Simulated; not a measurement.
# TiHO+ (triplet): correlated methods under varied settings

Aim: run TiHO+ (triplet) at one geometry under a spread of methods and options, and see what each costs and gives.

Computed with an electronic-structure code, Gaussian basis. Level: the settings change from run to run.

19 further runs of the same task are left out: 3 for a known fault of the program, 8 that didn't finish, 8 set aside as unsound or not needed. Runs told in other sessions of the task aren't counted.

### Step 1. The geometry

The geometry is a PBE0/def2-TZVP stationary point (not a proven minimum) of the parent state, kept for this charge and spin.

3 atoms, charge 1, spin multiplicity 3.

Atoms are counted from 1 here; the program's logs count them from 0.

Bond lengths: Ti1–O2 1.607 Å, Ti1–H3 1.793 Å. Angles: O2–Ti1–H3 119.4°.

Geometry (Å):

```xyz
3

Ti    0.00000   -0.07506    0.37592
O     0.00000    0.13914   -1.21643
H     0.00000    1.35603    1.45618
```

### Step 2. HF (ROHF)/def2-SVP

Input file in.yaml:

```yaml
crystal:
  periodic: [false, false, false]
  atoms:
    - {symbol: Ti, position_ang: [0.000000, -0.075060, 0.375924]}
    - {symbol: O, position_ang: [0.000000, 0.139135, -1.216428]}
    - {symbol: H, position_ang: [0.000000, 1.356032, 1.456176]}
basis:
  gaussian: {orbitals: def2-SVP}
total_charge: 1
magnetization: {spin_polarized: false, initial_magnetization: 2}
hamiltonian: {xc: hf}
accuracy: high
output: {orbitals: {seedname: orbitals}}
```

The run is started by

```
dft run in.yaml --threads 1 --pin off --events-out ev --progress --plain --max-ram 2393MiB
```

What it wrote:

```text
Functional definition: HF
  name "HF"
  cite "Fock, Z. Phys. 61, 126 (1930) doi:10.1007/BF01340294"
  parent pbe
  exchange = exact_x
  correlation = 0
1070 factors; integrals over basis functions are off by at most 4.1e-9 eV
mean field evaluation 1: about -25100.4045 eV, gradient 9.6e1 eV
mean field evaluation 2: about -25100.5109 eV, gradient 9.5e1 eV
mean field evaluation 4: about -25120.7676 eV, gradient 2.9e1 eV
mean field evaluation 8: about -25124.5628 eV, gradient 2.1e0 eV
mean field evaluation 16: about -25124.9284 eV, gradient 3.0e-1 eV
mean field evaluation 32: about -25125.0286 eV, gradient 1.6e0 eV
mean field evaluation 64: about -25084.9822 eV, gradient 5.2e1 eV
mean field evaluation 96: about -25124.8056 eV, gradient 1.4e-2 eV
mean field evaluation 128: about -25124.8788 eV, gradient 8.5e-1 eV
mean field evaluation 160: about -25124.7811 eV, gradient 5.6e-1 eV
mean field evaluation 192: about -25124.8056 eV, gradient 5.9e-7 eV
mean field evaluation 224: about -25123.4278 eV, gradient 7.1e0 eV
mean field evaluation 256: about -25125.0317 eV, gradient 5.4e-1 eV
mean field evaluation 288: about -25124.1137 eV, gradient 1.1e1 eV
mean field evaluation 320: about -25124.7759 eV, gradient 1.0e0 eV
mean field evaluation 352: about -25122.6654 eV, gradient 1.7e0 eV
mean field evaluation 384: about -25123.5841 eV, gradient 2.7e-1 eV
mean field evaluation 416: about -25122.4818 eV, gradient 7.7e0 eV
mean field evaluation 448: about -25121.3916 eV, gradient 9.9e0 eV
mean field evaluation 480: about -25125.0490 eV, gradient 1.4e0 eV
mean field evaluation 512: about -25125.0307 eV, gradient 5.1e-1 eV
mean field evaluation 544: about -25124.9386 eV, gradient 2.4e-1 eV
mean field evaluation 576: about -25124.8960 eV, gradient 1.6e-1 eV
mean field evaluation 608: about -25124.4374 eV, gradient 1.6e0 eV
mean field evaluation 640: about -25118.0197 eV, gradient 6.9e0 eV
mean field evaluation 672: about -25116.1457 eV, gradient 1.3e1 eV
mean field evaluation 704: about -25107.6022 eV, gradient 7.1e1 eV
mean field evaluation 736: about -25125.0478 eV, gradient 7.5e-2 eV
mean field evaluation 768: about -25101.7268 eV, gradient 9.4e1 eV
mean field -25125.12831997 eV, -923.3314353353 hartree, gradient 1.8e-8 eV, S^2 2.000000; 13 other end points of the search recorded, 0 dependent functions left out
reference -25125.12831997 eV, -923.3314353353 hartree; 16, 14 occupied and 34, 36 virtual orbitals, 1070 factors
Total energy: -25125.12831997 eV, -923.3314353353 hartree
```

Wall time 11 s (1 thread of Arm Neoverse N1, shared host).

### Step 3. BCCD(T) on ROHF/def2-SVP

in.yaml: that of step 2 with these lines changed.

```diff
@@ -7,7 +7,6 @@
 basis:
-  gaussian: {orbitals: def2-SVP}
+  gaussian: {orbitals: def2-SVP, point_charges: [{charge: -1.00, position_ang: [4.038, 0.838, 0.338]}]}
 total_charge: 1
 magnetization: {spin_polarized: false, initial_magnetization: 2}
-hamiltonian: {xc: hf}
-accuracy: high
-output: {orbitals: {seedname: orbitals}}
+correlation: {method: bccd_t, electrons: valence}
+scf: {omitted_lower_state_checks: [cluster_reference]}
```

The command is unchanged.

What it wrote:

```text
Functional definition: HF
  name "HF"
  cite "Fock, Z. Phys. 61, 126 (1930) doi:10.1007/BF01340294"
  parent pbe
  exchange = exact_x
  correlation = 0
these checks for a lower state are left out or cut short: cluster_reference
532 factors; integrals over basis functions are off by at most 1.4e-3 eV
mean field evaluation 1: about -25103.9008 eV, gradient 9.6e1 eV
mean field evaluation 2: about -25103.9930 eV, gradient 9.5e1 eV
mean field evaluation 4: about -25124.3049 eV, gradient 2.8e1 eV
mean field evaluation 8: about -25127.9931 eV, gradient 2.3e0 eV
mean field evaluation 16: about -25128.5509 eV, gradient 3.1e-1 eV
mean field evaluation 32: about -25128.7487 eV, gradient 9.2e-3 eV
mean field evaluation 64: about -25128.7477 eV, gradient 6.7e-2 eV
mean field evaluation 96: about -25128.6242 eV, gradient 7.5e-2 eV
mean field evaluation 128: about -25122.6513 eV, gradient 4.7e1 eV
mean field evaluation 160: about -25122.7482 eV, gradient 7.2e0 eV
mean field evaluation 192: about -25128.5252 eV, gradient 4.1e-1 eV
mean field evaluation 224: about -25128.5350 eV, gradient 6.2e-1 eV
mean field evaluation 256: about -25128.6250 eV, gradient 1.7e-2 eV
mean field -25128.74874037 eV, -923.4644833308 hartree, gradient 4.5e-6 eV, S^2 2.000000; 9 other end points of the search recorded, 0 dependent functions left out
6 core orbitals not correlated: weight in the atoms' cores, before any rotation towards them, 1.000 or more for the frozen orbitals, at most 0.000 for the correlated occupied ones
reference -25128.74874037 eV, -923.4644833308 hartree; 10, 8 occupied and 34, 36 virtual orbitals, 532 factors
second order -12.58236702 eV of doubles, -0.04470470 eV of singles
cycle   1  -9.76697220 eV  change     2.9e0 eV  update   2.8e-1
cycle   2  -11.70201422 eV  change    -1.9e0 eV  update   3.3e-1
cycle   3  -11.98707987 eV  change   -2.9e-1 eV  update   6.2e-2
cycle   4  -11.93349776 eV  change    5.4e-2 eV  update   3.7e-2
cycle   5  -11.92535016 eV  change    8.1e-3 eV  update   1.0e-2
cycle   6  -11.93038042 eV  change   -5.0e-3 eV  update   6.7e-3
cycle   7  -11.92847602 eV  change    1.9e-3 eV  update   4.5e-3
cycle   8  -11.92663067 eV  change    1.8e-3 eV  update   2.2e-3
cycle   9  -11.92750899 eV  change   -8.8e-4 eV  update   1.8e-3
cycle  10  -11.92845172 eV  change   -9.4e-4 eV  update   9.8e-4
cycle  11  -11.92805111 eV  change    4.0e-4 eV  update   7.3e-4
cycle  12  -11.92763977 eV  change    4.1e-4 eV  update   5.2e-4
cycle  13  -11.92812783 eV  change   -4.9e-4 eV  update   4.3e-4
cycle  14  -11.92804035 eV  change    8.7e-5 eV  update   4.0e-4
cycle  15  -11.92771021 eV  change    3.3e-4 eV  update   3.6e-4
cycle  16  -11.92810350 eV  change   -3.9e-4 eV  update   3.5e-4
cycle  17  -11.92813167 eV  change   -2.8e-5 eV  update   3.4e-4
cycle  18  -11.92790689 eV  change    2.2e-4 eV  update   3.1e-4
cycle  19  -11.92821658 eV  change   -3.1e-4 eV  update   2.9e-4
cycle  20  -11.92817915 eV  change    3.7e-5 eV  update   2.4e-4
cycle  21  -11.92805945 eV  change    1.2e-4 eV  update   1.8e-4
cycle  22  -11.92808501 eV  change   -2.6e-5 eV  update   1.1e-4
cycle  23  -11.92815860 eV  change   -7.4e-5 eV  update   7.4e-5
cycle  24  -11.92810660 eV  change    5.2e-5 eV  update   5.0e-5
cycle  25  -11.92814124 eV  change   -3.5e-5 eV  update   4.2e-5
cycle  26  -11.92817880 eV  change   -3.8e-5 eV  update   2.9e-5
cycle  27  -11.92814897 eV  change    3.0e-5 eV  update   2.2e-5
cycle  28  -11.92811684 eV  change    3.2e-5 eV  update   1.5e-5
cycle  29  -11.92815174 eV  change   -3.5e-5 eV  update   9.5e-6
cycle  30  -11.92813805 eV  change    1.4e-5 eV  update   6.8e-6
perturbative correction -1.07047970 eV, -0.0393394033 hartree
Total energy: -25141.74735812 eV, -923.9421737224 hartree
Checks for a lower state left out: cluster_reference
```

Run time: 14 s. Hardware: 1 thread of Arm Neoverse N1, shared host.

From the report: correlation -12.9986 eV; largest double amplitude 0.05.

### Step 4. MP2 on UHF/def2-SVP

Input file in.yaml:

```yaml
crystal:
  periodic: [false, false, false]
  atoms:
    - {symbol: Ti, position_ang: [0.000000, -0.075060, 0.375924]}
    - {symbol: O, position_ang: [0.000000, 0.139135, -1.216428]}
    - {symbol: H, position_ang: [0.000000, 1.356032, 1.456176]}
basis:
  gaussian: {orbitals: def2-SVP}
total_charge: 1
magnetization: {spin_polarized: true, initial_magnetization: 2}
correlation: {method: mp2, electrons: outside_noble_gas}
scf: {lower_state_search: off}
output: {forces: true}
```

Same command.

What it wrote:

```text
Functional definition: HF
  name "HF"
  cite "Fock, Z. Phys. 61, 126 (1930) doi:10.1007/BF01340294"
  parent pbe
  exchange = exact_x
  correlation = 0
these checks for a lower state are left out or cut short: starts, cluster_reference, orbital_swaps, neighbouring_geometries, increment
532 factors; integrals over basis functions are off by at most 1.4e-3 eV
mean field evaluation 1: about -25100.8190 eV, gradient 6.9e1 eV
mean field evaluation 2: about -25100.9130 eV, gradient 6.8e1 eV
mean field evaluation 4: about -25122.5494 eV, gradient 1.1e1 eV
mean field evaluation 8: about -25124.2385 eV, gradient 2.0e0 eV
mean field evaluation 16: about -25125.1080 eV, gradient 5.8e-1 eV
mean field evaluation 32: about -25125.2653 eV, gradient 6.8e-1 eV
mean field -25125.43102042 eV, -923.3425593716 hartree, gradient 1.5e-6 eV, S^2 2.505251; 1 other end points of the search recorded, 0 dependent functions left out
10 core orbitals not correlated: weight in the atoms' cores, before any rotation towards them, 0.961 or more for the frozen orbitals, at most 0.034 for the correlated occupied ones
reference -25125.43102042 eV, -923.3425593716 hartree; 6, 4 occupied and 34, 36 virtual orbitals, 532 factors
second order -6.58408915 eV of doubles, -0.00000000 eV of singles
the calculation of the forces begins
Total energy: -25132.01510957 eV, -923.5845201850 hartree
Atom 0 at     0.000000    -0.075060     0.375924 Å, force    -0.000000    -0.284507   -17.297672 eV/Å
Atom 1 at     0.000000     0.139135    -1.216428 Å, force     0.000000    -1.884365    15.951275 eV/Å
Atom 2 at     0.000000     1.356032     1.456176 Å, force    -0.000000     2.168872     1.346397 eV/Å
Dipole moment:     0.000000    -0.206171     1.871385 e Å
Checks for a lower state left out: starts, cluster_reference, orbital_swaps, neighbouring_geometries, increment
```

It took 3 s on 1 thread of Arm Neoverse N1, shared host.

From the report: ⟨S²⟩ of the determinant 2.505 (pure triplet: 2.00). The determinant of MP2 (⟨S²⟩ 2.51) is far from a pure spin state, so its energy mixes those of several spin states; that is harmless only where they are near-degenerate.

### Step 5. HF (ROHF)/def2-SVP

Input file in.yaml:

```yaml
crystal:
  periodic: [false, false, false]
  atoms:
    - {symbol: Ti, position_ang: [0.000000, -0.075060, 0.375924]}
    - {symbol: O, position_ang: [0.000000, 0.139135, -1.216428]}
    - {symbol: H, position_ang: [0.000000, 1.356032, 1.456176]}
basis:
  gaussian: {orbitals: def2-SVP}
total_charge: 1
magnetization: {spin_polarized: false, initial_magnetization: 2}
hamiltonian: {xc: hf}
output: {forces: true, orbitals: {seedname: orbitals}}
```

Same command.

What it wrote:

```text
Functional definition: HF
  name "HF"
  cite "Fock, Z. Phys. 61, 126 (1930) doi:10.1007/BF01340294"
  parent pbe
  exchange = exact_x
  correlation = 0
532 factors; integrals over basis functions are off by at most 1.4e-3 eV
mean field evaluation 1: about -25100.4184 eV, gradient 9.6e1 eV
mean field evaluation 2: about -25100.5097 eV, gradient 9.5e1 eV
mean field evaluation 4: about -25120.7666 eV, gradient 2.9e1 eV
mean field evaluation 8: about -25124.5633 eV, gradient 2.1e0 eV
mean field evaluation 16: about -25124.9284 eV, gradient 3.1e-1 eV
mean field evaluation 32: about -25125.1227 eV, gradient 3.4e-1 eV
mean field evaluation 64: about -25063.0092 eV, gradient 1.2e2 eV
mean field evaluation 96: about -25124.8111 eV, gradient 5.0e-1 eV
mean field evaluation 128: about -25124.7356 eV, gradient 8.9e-1 eV
mean field evaluation 160: about -25119.3685 eV, gradient 3.2e1 eV
mean field evaluation 192: about -25115.9231 eV, gradient 3.7e1 eV
mean field evaluation 224: about -25124.8804 eV, gradient 1.5e-1 eV
mean field evaluation 256: about -25122.7733 eV, gradient 2.7e1 eV
mean field evaluation 288: about -25122.9908 eV, gradient 2.1e0 eV
mean field evaluation 320: about -25123.5921 eV, gradient 6.2e-1 eV
mean field evaluation 352: about -25123.0976 eV, gradient 9.9e-1 eV
mean field evaluation 384: about -25122.2395 eV, gradient 1.5e0 eV
mean field evaluation 416: about -25119.0539 eV, gradient 4.7e1 eV
mean field evaluation 448: about -25125.0398 eV, gradient 3.2e-1 eV
mean field evaluation 480: about -25124.9426 eV, gradient 1.3e-1 eV
mean field evaluation 512: about -25115.7667 eV, gradient 5.4e1 eV
mean field evaluation 544: about -25124.7968 eV, gradient 1.3e0 eV
mean field evaluation 576: about -25116.9225 eV, gradient 1.9e1 eV
mean field evaluation 608: about -25116.3157 eV, gradient 9.0e0 eV
mean field evaluation 640: about -25122.7391 eV, gradient 2.1e0 eV
mean field evaluation 672: about -25125.0494 eV, gradient 6.9e-2 eV
mean field evaluation 704: about -25100.2837 eV, gradient 9.4e1 eV
mean field -25125.12824260 eV, -923.3314324918 hartree, gradient 2.4e-6 eV, S^2 2.000000; 12 other end points of the search recorded, 0 dependent functions left out
the calculation of the forces begins
reference -25125.12824260 eV, -923.3314324918 hartree; 16, 14 occupied and 34, 36 virtual orbitals, 532 factors
Total energy: -25125.12824260 eV, -923.3314324918 hartree
Atom 0 at     0.000000    -0.075060     0.375924 Å, force    -0.000000    -1.763477    -5.332060 eV/Å
Atom 1 at     0.000000     0.139135    -1.216428 Å, force     0.000000    -0.351418     3.933340 eV/Å
Atom 2 at     0.000000     1.356032     1.456176 Å, force    -0.000000     2.114894     1.398720 eV/Å
Dipole moment:    -0.000000    -0.186987     1.724242 e Å
```

Wall time 7 s (1 thread of Arm Neoverse N1, shared host).

(Continued in part 2 of 2.)
